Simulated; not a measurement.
**Mn in [Ar] 3d5 4s2: an all-electron calculation**

Wanted: eigenvalues, radial structure and energy terms of neutral manganese.

Program: a radial shooting solver on a logarithmic mesh, Libxc functionals. Level of theory: scalar-relativistic Kohn-Sham, BLYP, spin-polarised, spherical densities, point nucleus; open shells are filled with parallel spins first. These are calculated values, not measurements, unless marked.

## Step 1: Starting point

* element: manganese (Z = 25)
* charge: 0
* electrons: 25
* configuration: [Ar] 3d5 4s2

Outer shells as boxes (Hund's rule):

Mn
```
[Ar] core
3d [↑ ][↑ ][↑ ][↑ ][↑ ]
4s [↑↓]
```

## Step 2: Self-consistent calculation

The run's settings:

```text
Z 25
configuration [Ar] 3d5 4s2 4p0 5s0
relativity scalar-relativistic
functional b88,lyp
spin polarised
nucleus point
c 137.035999084
```

Command:

```bash
$ python run_ks.py task.json out
```

The same process makes all the runs of this session.

Q: Predict the outcome of this run.

**Answer**, as computed:

| quantity | value |
| --- | --- |
| total energy | -1158.79903 hartree |
| exchange-correlation share of it | 4.53 % |
| −T/E | 1.0111 |
| highest occupied level | 4s down, -4.489 eV |
| most extended occupied level | 4s down, <r> = 3.25 bohr |
| radius at density 0.001 e/bohr³ | 4.55 bohr |
| maxima of the radial density | 3 |
| ionisation energy, NIST | 7.434 (exp.) eV |

What this shows: 4 principal shells are occupied and 3 maxima appear in the radial density; where shells overlap, one shows as a shoulder or not at all. Relativity lifts −T/E to 1.011. Minus the highest eigenvalue, 4.489 eV, is 60 % of the tabulated ionisation energy (7.434 eV); the potential of a semilocal functional falls off too fast, so its top eigenvalue is too shallow. Open shells are spherical and high-spin; term and fine-structure splittings are not resolved.

**Sources of the measured values.**

NIST reports: ionisation energy of Mn 7.43404 eV.

The run behind this took 0.23 s of wall time on one thread of Arm Neoverse N1. The host was shared with other jobs.
